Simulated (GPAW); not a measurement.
# CuNiPd (P3m1) in GPAW: notebook

The runs below take CuNiPd through band structure, equation of state, with PBEsol, LDA.

All numbers are computed with GPAW 26.7.0; they aren't measurements. Logs are shortened: lines on timing, memory, paths and dates and some standing lists are left out, and cuts for length are marked. The log counts tension as positive stress, the text compression.

## Step 1: The structure

It takes space group P3m1 (No. 156, trigonal). The conventional cell has a = 2.659 Å, b = 2.659 Å, c = 6.353 Å, α = 90.00°, β = 90.00°, γ = 120.00°. Around Pd (site symmetry 3m) lie 6 Pd at 2.66 Å and 3 Ni at 2.66 Å and 3 Cu at 2.69 Å. Cu (site symmetry 3m) has 3 Ni at 2.49 Å and 6 Cu at 2.66 Å and 3 Pd at 2.69 Å as nearest neighbours. Ni (site symmetry 3m) has 3 Cu at 2.49 Å and 6 Ni at 2.66 Å and 3 Pd at 2.66 Å as nearest neighbours.

The cell comes from a database or a generator and needn't be the stable form of this composition.

## Step 2: Band structure, PBEsol, collinear spin, ferromagnetic start

File run.py:

```python
from ase import Atoms
from ase.dft.bandgap import bandgap
from ase.io import write
from ase.units import GPa
from gpaw import GPAW, PW, setup_paths

setup_paths.insert(0, '.')

atoms = Atoms(['Pd', 'Cu', 'Ni'],
              cell=[[2.659188553, 0.0, 0.0],
                    [-1.3295942765, 2.3029248404, 0.0],
                    [0.0, 0.0, 6.352823]],
              scaled_positions=[[0.3333333333, 0.6666666667, 0.664993],
                                [0.0, 0.0, 0.012732],
                                [0.6666666667, 0.3333333333, 0.322274]],
              pbc=True)
atoms.set_initial_magnetic_moments([0.0, 0.6, 1.0])

calc = GPAW(mode=PW(600),
            xc='PBEsol',
            kpts={'size': (8, 8, 3), 'gamma': True},
            occupations={'name': 'fermi-dirac', 'width': 0.05},
            nbands=39,
            convergence={'density': 1e-05, 'energy': 1e-05},
            maxiter=150,
            txt='gpaw.txt')
atoms.calc = calc
energy = atoms.get_potential_energy()
forces = atoms.get_forces()
stress = atoms.get_stress()
calc.write('gs.gpw')
write('result.traj', atoms)
print(f'Energy: {energy:.6f} eV')
print('Forces (eV/A):')
print(forces.round(4))
print('Stress (GPa):', (stress / GPa).round(3))
print('Moments:', calc.get_magnetic_moments().round(3))
print('Fermi level:', round(calc.get_fermi_level(), 4), 'eV')
print(f'Gap: {bandgap(calc)[0]:.4f} eV, direct: {bandgap(calc, direct=True)[0]:.4f} eV')

path = atoms.cell.bandpath('GMKGALHA,LM,KH', npoints=60, eps=1e-4)
bs_calc = calc.fixed_density(kpts=path, symmetry='off', nbands=53,
                             convergence={'bands': 'CBM+6.0', 'eigenstates': 1e-6}, txt='bands.txt')
bs = bs_calc.band_structure()
bs.write('bs.json')
print(f'Gap on the path: {bandgap(bs_calc)[0]:.4f} eV')
```

Potentials or basis: PAW data sets generated in the run's folder for this functional, pw.

Run with:

```bash
gpaw-setup -f PBEsol Cu Ni Pd
OMP_NUM_THREADS=1 python run.py
```

gpaw.txt:

```text
__  _  _
 | _ |_)|_||  |
 |__||  | ||/\| - 26.7.0

Input parameters:
  mode=PW(ecut=600.0),
  convergence={'density': 1e-05, 'energy': 1e-05},
  kpts=MonkhorstPack(size=(8, 8, 3), gamma=True),
  maxiter=150,
  nbands=39,
  occupations=Occupations(name='fermi-dirac', width=0.05),
  xc=XC(name='PBEsol')

Diagonalizing LCAO Hamiltonian
Converting LCAO to pw mode

        Pd

           Ni

       Cu

Atoms  # Å, Bohr magnetons
|   | symbol |         x |        y |        z |    initial magnetic moments |
|---|--------|-----------|----------|----------|-----------------------------|
| 0 |     Pd | -0.000000 | 1.535283 | 4.224583 | ( 0.0000,  0.0000,  0.0000) |
| 1 |     Cu |  0.000000 | 0.000000 | 0.080884 | ( 0.0000,  0.0000,  0.6000) |
| 2 |     Ni |  1.329594 | 0.767642 | 2.047350 | ( 0.0000,  0.0000,  1.0000) |

Unit cell  # Å
| periodic |         x |        y |        z |  lengths |     angles |
|----------|-----------|----------|----------|----------|------------|
|      yes |  2.659189 | 0.000000 | 0.000000 | 2.659189 |  90.000000 |
|      yes | -1.329594 | 2.302925 | 0.000000 | 2.659189 |  90.000000 |
|      yes |  0.000000 | 0.000000 | 6.352823 | 6.352823 | 120.000000 |

Number of symmetries: 6
Symmetry operations  # r_c * U_cc + t_c -> r_c
|   | kind |            matrix            |
|---|------|------------------------------|
| 0 |  σ   |  1, 1, 0,  0,-1, 0,  0, 0, 1 |
| 1 |  E   |  1, 0, 0,  0, 1, 0,  0, 0, 1 |
| 2 |  C3  |  0, 1, 0, -1,-1, 0,  0, 0, 1 |
| 3 |  σ   |  0,-1, 0, -1, 0, 0,  0, 0, 1 |
| 4 |  σ   | -1, 0, 0,  1, 1, 0,  0, 0, 1 |
| 5 |  C3  | -1,-1, 0,  1, 0, 0,  0, 0, 1 |

BZ-sampling:
  Number of BZ points: 192
  Number of IBZ points: 25

  Monkhorst-Pack size: [8, 8, 3]
  Monkhorst-Pack shift: [0.0625, 0.0625, 0.0]

K-points  # in reciprocal-cell coordinates
|     |                                coordinates |     weight |
|-----|--------------------------------------------|------------|
|   0 | (  0.00000000,   0.00000000,   0.00000000) | 0.00520833 |
|   1 | (  0.00000000,   0.00000000,   0.33333333) | 0.01041667 |
|   2 | (  0.12500000,   0.00000000,  -0.33333333) | 0.03125000 |
|   3 | (  0.12500000,   0.00000000,   0.00000000) | 0.03125000 |
|   4 | (  0.12500000,   0.00000000,   0.33333333) | 0.03125000 |
|   5 | (  0.25000000,  -0.12500000,   0.00000000) | 0.03125000 |
|   6 | (  0.25000000,  -0.12500000,   0.33333333) | 0.06250000 |
|   7 | (  0.25000000,   0.00000000,  -0.33333333) | 0.03125000 |
|   8 | (  0.25000000,   0.00000000,   0.00000000) | 0.03125000 |
|   9 | (  0.25000000,   0.00000000,   0.33333333) | 0.03125000 |
| ... |                                            |            |
|  24 | (  0.50000000,   0.50000000,   0.33333333) | 0.03125000 |

Plane wave coefficients: 1321
Cutoff: 600.0 eV

Spin-components: 2 (collinear spins)
Bands:           39
Projectors:      18
Spin-degeneracy: 1
Datatype:        complex128

Parallelization:
  kpt:    1
  domain: 1
  band:   1

Density:
  Valence electrons: 43.0
  Components: 2
  Grid points: [16 16 36]
  Charge: 0.0  # |e|

Potential:
  Grid points: [16 16 36]

species:
  Pd:
    name:    Palladium
    Z:       46.0
    valence: 16
    core:    30
    charge:  0.0  # [|e|]
    compensation charges:
      type: gauss
      rc: 0.38  # [Å]
      lmax: 2
    cutoffs:
      filter: 2.38  # [Å]
      core: 2.28  # [Å]
    projectors
    | kind |    occ | energy [eV] | rcut [Å] |
    |------|--------|-------------|----------|
    |   5s |  0.000 |      -3.290 |    1.228 |
    |   4p |  6.000 |     -51.151 |    1.360 |
    |   5p |  0.000 |      -0.235 |    1.360 |
    |   4d | 10.000 |      -4.049 |    1.228 |
    |    s |        |      23.922 |    1.228 |
    |    d |        |      23.162 |    1.228 |

    Using partial waves for Pd as LCAO basis

  Cu:
    name:    Copper
    Z:       29.0
    valence: 11
    core:    18
    charge:  0.0  # [|e|]
    compensation charges:
      type: gauss
      rc: 0.33  # [Å]
      lmax: 2
    cutoffs:
      filter: 2.06  # [Å]
      core: 2.43  # [Å]
    projectors
    | kind |    occ | energy [eV] | rcut [Å] |
    |------|--------|-------------|----------|
    |   4s |  1.000 |      -4.607 |    1.164 |
    |   4p |  0.000 |      -0.637 |    1.164 |
    |   3d | 10.000 |      -5.060 |    1.058 |
    |    s |        |      22.604 |    1.164 |
    |    p |        |      26.574 |    1.164 |
    |    d |        |      22.151 |    1.058 |

    Using partial waves for Cu as LCAO basis

  Ni:
    name:    Nickel
    Z:       28.0
    valence: 16
    core:    12
    charge:  0.0  # [|e|]
    compensation charges:
      type: gauss
      rc: 0.36  # [Å]
      lmax: 2
    cutoffs:
      filter: 2.14  # [Å]
      core: 1.98  # [Å]
    projectors
    | kind |    occ | energy [eV] | rcut [Å] |
    |------|--------|-------------|----------|
    |   4s |  2.000 |      -5.661 |    1.164 |
    |   3p |  6.000 |     -71.261 |    1.207 |
    |   4p |  0.000 |      -1.193 |    1.207 |
    |   3d |  8.000 |      -8.901 |    1.138 |
    |    s |        |      21.550 |    1.164 |
    |    d |        |      18.310 |    1.138 |

    Using partial waves for Ni as LCAO basis

Reference energy: -223477.669506  # eV

eigensolver:
  PPCG
  Converge bands: occupied
  niter=2

density mixing:
  MSR1-Mixer
  Pratt-step length: 0.05
  Maximum mixing coefficient: 0.75
  Old densities: 10
  SVD Regularization: 0.005
  Good broyden scale: 1.0
  Trust region scale: 1.0
  Backstep threshold: 4.0
  History deletion threshold: 6.0
  Fourier metric: weight=20.0, sigma=0.015

occupation numbers:
  Fermi-Dirac:
    width: 0.0500  # eV

poisson solver:
  ecut: 4800.0  # eV

xc functional:
  name: PBEsol with 2 nearest neighbor stencil

convergence criteria:
- Maximum integral of absolute [dens]ity change: 1e-05 electrons / valence electron
- Maximum [total energy] change in last 3 cyles: 1e-05 eV / valence electron
- Maximum integral of absolute [eigenst]ate change: 4e-08 eV^2 / valence electron
maximum number of iterations: 150

SCF iterations
|iter     | |      energy | eigst |  dens |  magmom |
|---------|-|-------------|-------|-------|---------|
|iter:   1| |  -26.142176 | +0.41 |       |  +1.5936|
|iter:   2| |  -19.035277 | -1.42 | -0.73 |  +1.5213|
|iter:   3| |  -19.290123 | -1.48 | -0.88 |  +1.3197|
|iter:   4| |  -16.794205 | -2.08 | -1.02 |  +1.3399|
|iter:   5| |  -16.970878 | -2.35 | -1.29 |  +1.1677|
|iter:   6| |  -16.661132 | -2.64 | -1.31 |  +1.1302|
|iter:   7| |  -16.627313 | -3.32 | -1.46 |  +1.0555|
|iter:   8| |  -16.582886 | -3.62 | -1.50 |  +0.9345|
|iter:   9| |  -16.575863 | -3.67 | -1.77 |  +0.7966|
|iter:  10| |  -16.579121 | -4.22 | -2.19 |  +0.7193|
|iter:  11| |  -16.580205 | -4.87 | -2.47 |  +0.6906|
|iter:  12| |  -16.580683 | -5.37 | -2.79 |  +0.6827|
|iter:  13| |  -16.580691 | -6.45 | -3.29 |  +0.6835|
|iter:  14| |  -16.580697c| -7.07 | -3.89 |  +0.6850|
|iter:  15| |  -16.580694c| -7.52c| -4.13 |  +0.6867|
|iter:  16| |  -16.580690c| -8.17c| -4.39 |  +0.6868|
|iter:  17| |  -16.580688c| -8.95c| -4.49 |  +0.6871|
|iter:  18| |  -16.580688c| -8.14c| -5.04c|  +0.6871|

Converged in 18 steps
Energy contributions relative to reference atoms: (reference = -223477.669506)

Energy contributions:
  Kinetic:         -16.248832
  Coulomb:           9.685357
  Zero:              0.006786
  External:          0.000000
  Xc:              -10.007547
  Entropy:          -0.032904
  Spinorbit:         0.000000
  ----------------------------
  Free energy:     -16.597140
  Extrapolated:    -16.580688

dipole moment: (-3.874304, -4.455536, -12.505948)  # |e|*Ang

Total magnetic moment: (0.000000, 0.000000, 0.687123)

Local magnetic moments
|        x |        y |        z |
|----------|----------|----------|
| 0.000000 | 0.000000 | 0.094559 |  # Pd   0
| 0.000000 | 0.000000 | 0.014236 |  # Cu   1
| 0.000000 | 0.000000 | 0.623811 |  # Ni   2

Fermi level: 8.019
Eigenvalues  # (at kpt = [0.000, 0.000, 0.000])
| band index |      eig [eV] | occ [0-1] |      eig [eV] | occ [0-1] |
|------------|---------------|-----------|---------------|-----------|
|          0 |       -55.430 |     1.000 |       -54.659 |     1.000 |
|        ... |               |           |               |           |
|         16 |         5.819 |     1.000 |         6.047 |     1.000 |
|         17 |         6.265 |     1.000 |         6.759 |     1.000 |
|         18 |         6.519 |     1.000 |         6.917 |     1.000 |
|         19 |         6.519 |     1.000 |         6.917 |     1.000 |
|         20 |         7.056 |     1.000 |         7.288 |     1.000 |
|         21 |         7.056 |     1.000 |         7.288 |     1.000 |
[... 8 lines left out ...]
|         30 |        29.262 |     0.000 |        29.284 |     0.000 |
|         31 |        29.843 |     0.000 |        29.901 |     0.000 |
|        ... |               |           |               |           |
|         38 |        34.922 |     0.000 |        34.949 |     0.000 |

No gap
No difference between direct/indirect transitions

Forces  # eV/Ang
|        x |        y |        z |
|----------|----------|----------|
| -0.00000 |  0.00000 | -0.06015 |  # Pd   0
|  0.00000 | -0.00000 | -0.18212 |  # Cu   1
|  0.00000 | -0.00000 |  0.24229 |  # Ni   2

Stress tensor  # eV/Ang^3
|        x |         y |         z |
|----------|-----------|-----------|
| 0.050729 |  0.000000 |  0.000000 |
| 0.000000 |  0.050729 | -0.000000 |
| 0.000000 | -0.000000 |  0.050555 |

# Writing to gs.gpw (mode='')
```

It took 2.6 min on 1 thread of Arm Neoverse V1, shared host; peak memory 0.39 GiB.

Results:

| Item | Value |
| --- | --- |
| Free energy | -16.5971 eV |
| Pressure | -8.1 GPa |
| Largest force | 0.242 eV/Å |
| Band gap along the path | none (metal or under the smearing width) |
| Net moment | 0.69 μB per cell |
| Site moments | Pd +0.09; Cu +0.01; Ni +0.62 μB |

Forces on the atoms (eV/Å):
```
Pd   0.000  0.000 -0.060
Cu   0.000  0.000 -0.182
Ni   0.000  0.000  0.242
```

Levels at the corners of the path, in eV from the Fermi level:
Spin up:
```tsv
point	band 19	band 20	band 21	band 22	band 23	band 24	band 25
Γ	-1.50	-1.50	-0.96	-0.96	-0.64	-0.64	10.04
M	-0.53	-0.42	0.19	1.39	1.91	2.57	5.69
K	-1.19	-0.80	-0.73	4.03	4.07	4.22	6.79
Γ	-1.50	-1.50	-0.96	-0.96	-0.64	-0.64	10.04
A	-1.67	-1.12	-1.12	-0.43	-0.43	0.27	5.85
L	-0.62	-0.53	-0.10	0.19	2.13	2.56	5.55
H	-0.96	-0.56	-0.42	3.90	4.35	4.67	6.16
A	-1.67	-1.12	-1.12	-0.43	-0.43	0.27	5.85
L	-0.62	-0.53	-0.10	0.19	2.13	2.56	5.55
M	-0.53	-0.42	0.19	1.39	1.91	2.57	5.69
K	-1.19	-0.80	-0.73	4.03	4.07	4.22	6.79
H	-0.96	-0.56	-0.42	3.90	4.35	4.67	6.16
```
Spin down:
```csv
point,band 19,band 20,band 21,band 22,band 23,band 24
Γ,-1.10,-1.10,-0.73,-0.73,-0.18,-0.18
M,-0.08,0.21,0.32,1.57,2.03,2.59
K,-0.77,-0.46,-0.17,4.10,4.22,4.31
Γ,-1.10,-1.10,-0.73,-0.73,-0.18,-0.18
A,-1.32,-0.75,-0.75,-0.03,-0.03,0.25
L,-0.34,-0.03,0.21,0.29,2.19,2.76
H,-0.70,-0.13,0.00,4.02,4.37,4.86
A,-1.32,-0.75,-0.75,-0.03,-0.03,0.25
L,-0.34,-0.03,0.21,0.29,2.19,2.76
M,-0.08,0.21,0.32,1.57,2.03,2.59
K,-0.77,-0.46,-0.17,4.10,4.22,4.31
H,-0.70,-0.13,0.00,4.02,4.37,4.86
```

Caveat: with these Cu and Au data sets, volumes or pressures lay over 1.5 % or 2 GPa off other programs in two to four cells of ten; the stock nickel data set gives pressures a few GPa off other programs.

[end of part 1 of 3]
